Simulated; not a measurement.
# KBe3Zn: what a guessed cell relaxes into, part 2 of 2

Aim: relax a trial structure of KBe3Zn and see where it ends.

DFT PBE, scalar-relativistic, plane waves, PAW. The steps go on from the part before.

## (4) Relaxation on the finer mesh

The end of the coarse run is made exact in the group found at a tolerance of 0.06 Å and reduced to its primitive cell.

Input file input.yaml:

```yaml
crystal:
  lattice:
    - [4.4231962874, 0.0, 0.0]
    - [0.0, 4.4231962874, 0.0]
    - [0.0, 0.0, 4.4231962874]
  atoms:
    - { symbol: K, position: [0.0, 0.0, 0.0] }
    - { symbol: Be, position: [0.0, 0.5, 0.5] }
    - { symbol: Be, position: [0.5, 0.5, 0.0] }
    - { symbol: Be, position: [0.5, 0.0, 0.5] }
    - { symbol: Zn, position: [0.5, 0.5, 0.5] }
basis:
  ecutwfc: 420
kpoints:
  mp_grid: { grid: [8, 8, 8] }
hamiltonian:
  xc: pbe
scf:
  occupations: { method: gaussian, width: 0.1 }
output:
  forces: true
  stress: true
  eigenvalues: true
relax:
  adjacent_minimum: "off"
  f_tol: 0.01
  max_steps: 80
  cell: { stress_tol: 0.05 }
```

Command:

```bash
$ dft run input.yaml --threads 1 --pin off --max-ram 2048MiB --backend cpu --events-out ev --progress --plain --runs-dir out
```

The program printed (excerpt; [...] marks lines left out):

```text
Warning: RAYON_NUM_THREADS=1 ignored (pool sized by the plan → 1); use --threads N
[...]
Pseudopotentials: kind: paw
Pseudopotential: K, paw, valence charge 9, recommended cutoff 420 eV (normal), K.paw
Pseudopotential: Be, paw, valence charge 2, recommended cutoff 420 eV (normal), Be.paw
Pseudopotential: Zn, paw, valence charge 12, recommended cutoff 420 eV (normal), Zn.paw
Functional definition: PBE
[...]
Crystal: 5 atoms, lattice volume = 86.538 Å³
Basis set: ecut = 420 eV, 1743 PW (Γ), exchange–correlation on 60×60×60 points (8 copies of the dense FFT grid, shifted against one another)
Bands: 19, of which v1, the nominal top of the filled ones, is band 14 counted from 1 (13 counted from 0)
Symmetry: 48 space group operations
Space group: Pm-3m (ITA 221), of the structure as read, at distance tolerance 4.4e-5 Å
k-points: 35 of 512
[...]
  P = ⅓ Tr σ = 0.0017 GPa (0.017 kbar)
--- Band table (eV; the first three rows and the last of 35) ---
  k-point 0: bands = ["-24.6047", "-8.1768", "-8.1768", "-8.1768", "-2.2869", "-2.2869", "-2.0887", "-2.0014", "-2.0014", "-2.0014", "4.0238", "4.0238", "4.0238", "5.8650", "5.8650", "8.2282", "9.7451", "9.7451", "9.7451"]
[...]
--- Relaxed structure (3 steps of the walk, 3 accepted, 1 SCFs on fresh bases) ---
  F+E_penalty+E_count = -5131.17763873 eV   max|allowed force component| = 8.534e-30 eV/Å   (the final SCF, on the basis selected at the relaxed cell)
  cell:  # Å, volume = 87.1875 Å³
    - [4.434228866903785, 8.024721704689265e-35, 1.4444474582904269e-34]
    - [8.024721704689265e-35, 4.434228866903785, 0.0]
    - [1.4444474582904269e-34, 0.0, 4.434228866903785]
  atoms:
    - { symbol: K, position: [6.157052807578746e-36, -3.628465742960464e-37, 3.5150761884357217e-37] }
    - { symbol: Be, position: [-5.329309060335731e-37, 0.5, 0.5] }
    - { symbol: Be, position: [0.5, 0.5, -1.020505990184088e-37] }
    - { symbol: Be, position: [0.5, 1.474064208060398e-37, 0.5] }
    - { symbol: Zn, position: [0.5, 0.5, 0.5] }
```

Run time: 10 s. Hardware: 1 thread of Intel Xeon Platinum 8488C (Sapphire Rapids), shared host; peak memory 0.44 GiB.

The steps of the relaxation:

```
step  E - E(step 1) (eV/cell)  largest force component (eV/Å)  pressure (GPa)  volume (Å³)
   1                   0.0000                          0.0000            0.36        86.54
   2                  -0.0006                          0.0000            0.11        86.99
   3                  -0.0006                          0.0000            0.00        87.19
   4                  -0.0007                          0.0000            0.00        87.19
```

Step 1 is the start. Step 4 repeats the geometry before it on a plane-wave basis chosen anew for that cell, so its energy need not be comparable with the rows above.

|  | before | after | change |
| --- | --- | --- | --- |
| a (Å) | 4.423 | 4.434 | +0.2 % |
| b (Å) | 4.423 | 4.434 | +0.2 % |
| c (Å) | 4.423 | 4.434 | +0.2 % |
| volume (Å³/atom) | 17.31 | 17.44 | +0.8 % |
| shortest distance (Å) | 2.212 | 2.217 | +0.2 % |
| space group (0.01 Å) | Pm-3m | Pm-3m | same |

Forces and stress were held to the start's 48 operations: a distortion of lower symmetry was not tested.

## (5) Changing settings: occupations.method methfessel_paxton, occupations.width 0.005, n_extra_bands 2, chi_scale 0.3

Input file input.yaml:

```yaml
crystal:
  lattice:
    - [4.4342288669, 0.0, 0.0]
    - [0.0, 4.4342288669, 0.0]
    - [0.0, 0.0, 4.4342288669]
  atoms:
    - { symbol: K, position: [0.0, 0.0, 0.0] }
    - { symbol: Be, position: [0.0, 0.5, 0.5] }
    - { symbol: Be, position: [0.5, 0.5, 0.0] }
    - { symbol: Be, position: [0.5, 0.0, 0.5] }
    - { symbol: Zn, position: [0.5, 0.5, 0.5] }
basis:
  ecutwfc: 420
kpoints:
  mp_grid: { grid: [8, 8, 8] }
hamiltonian:
  xc: pbe
scf:
  occupations: { method: methfessel_paxton, width: 0.005 }
  n_extra_bands: 2
  initial_density: { chi_scale: 0.3 }
output:
  forces: true
  eigenvalues: true
  stress: true
```

Command:

```bash
$ dft run input.yaml --threads 1 --pin off --max-ram 2048MiB --backend cpu --events-out ev --progress --plain --runs-dir out
```

The program printed (excerpt; [...] marks lines left out):

```text
Warning: RAYON_NUM_THREADS=1 ignored (pool sized by the plan → 1); use --threads N
scf.n_extra_bands = 2 over 14 filled bands (N_el = 27.0): the run solves 16 bands
[...]
[... 5 set-up lines as earlier in the session ...]
[...]
Crystal: 5 atoms, lattice volume = 87.188 Å³
Basis set: ecut = 420 eV, 1743 PW (Γ), exchange–correlation on 60×60×60 points (8 copies of the dense FFT grid, shifted against one another)
Bands: 16, of which v1, the nominal top of the filled ones, is band 14 counted from 1 (13 counted from 0)
[... 2 set-up lines as earlier in the session ...]
[...]
Free energy (F): -5131.174520 eV
[...]
E sigma→0 (E₀):  -5131.174512 eV
Entropy (-TS):   -0.000029 eV (-0.006 meV/atom)
Fermi energy:    5.738365 eV
[...]
--- Forces (eV/Å), atoms counted from 1 ---
  atom   1  K     -0.00000000     0.00000000    -0.00000000
  atom   2  Be     0.00000000     0.00000000    -0.00000000
  atom   3  Be     0.00000000     0.00000000    -0.00000000
  atom   4  Be     0.00000000     0.00000000    -0.00000000
  atom   5  Zn     0.00000000     0.00000000    -0.00000000
[...]
--- Stress (GPa, compression-positive) ---
        0.006666       0.000000       0.000000
        0.000000       0.006666       0.000000
        0.000000       0.000000       0.006666
  P = ⅓ Tr σ = 0.0067 GPa (0.067 kbar)
--- Band table (eV; the first three rows and the last of 35) ---
  k-point 0: bands = ["-24.6040", "-8.1762", "-8.1762", "-8.1762", "-2.2870", "-2.2870", "-2.0888", "-2.0014", "-2.0014", "-2.0014", "4.0237", "4.0237", "4.0237", "5.8650", "5.8650", "8.2281"]
[...]
```

Wall time 3 s (1 thread of Intel Xeon Platinum 8488C (Sapphire Rapids), shared host); peak memory 0.4 GiB.

| run | ending | energy change | pressure (GPa) | gap (eV) | force (eV/Å) | cycles | time |
| --- | --- | --- | --- | --- | --- | --- | --- |
| step 4 | converged | 0 | 0.0 | 0.00 | 0.00 | - | 10 s |
| variant | converged | 0.0 meV/atom (σ→0) | 0.0 | 0.00 | 0.00 | 11 | 3 s |

Changing the smearing, band count and start hardly moves the energy: 0.0 meV/atom.

## (6) Summary of results

The summary covers parts 1 to 2. Changes of volume or cell count from the first structure of part 1.

| quantity | value |
| --- | --- |
| symmetry at the end (tolerance 0.05 Å) | space group Pm-3m (No. 221) |
| conventional cell | a = 4.434 Å, b = 4.434 Å, c = 4.434 Å, α = 90.00°, β = 90.00°, γ = 90.00° |
| volume | 17.44 Å³/atom |
| energy over the elements | +0.79 eV/atom |
| gap on the mesh | none (metal) |

In words: The space group Pm-3m (No. 221) is kept, and the volume per atom grows by 22.7 % from the first guess. With a positive formation energy it can't be a ground state. No finished test with a distortion of lower symmetry is shown, so the end may be a saddle point.
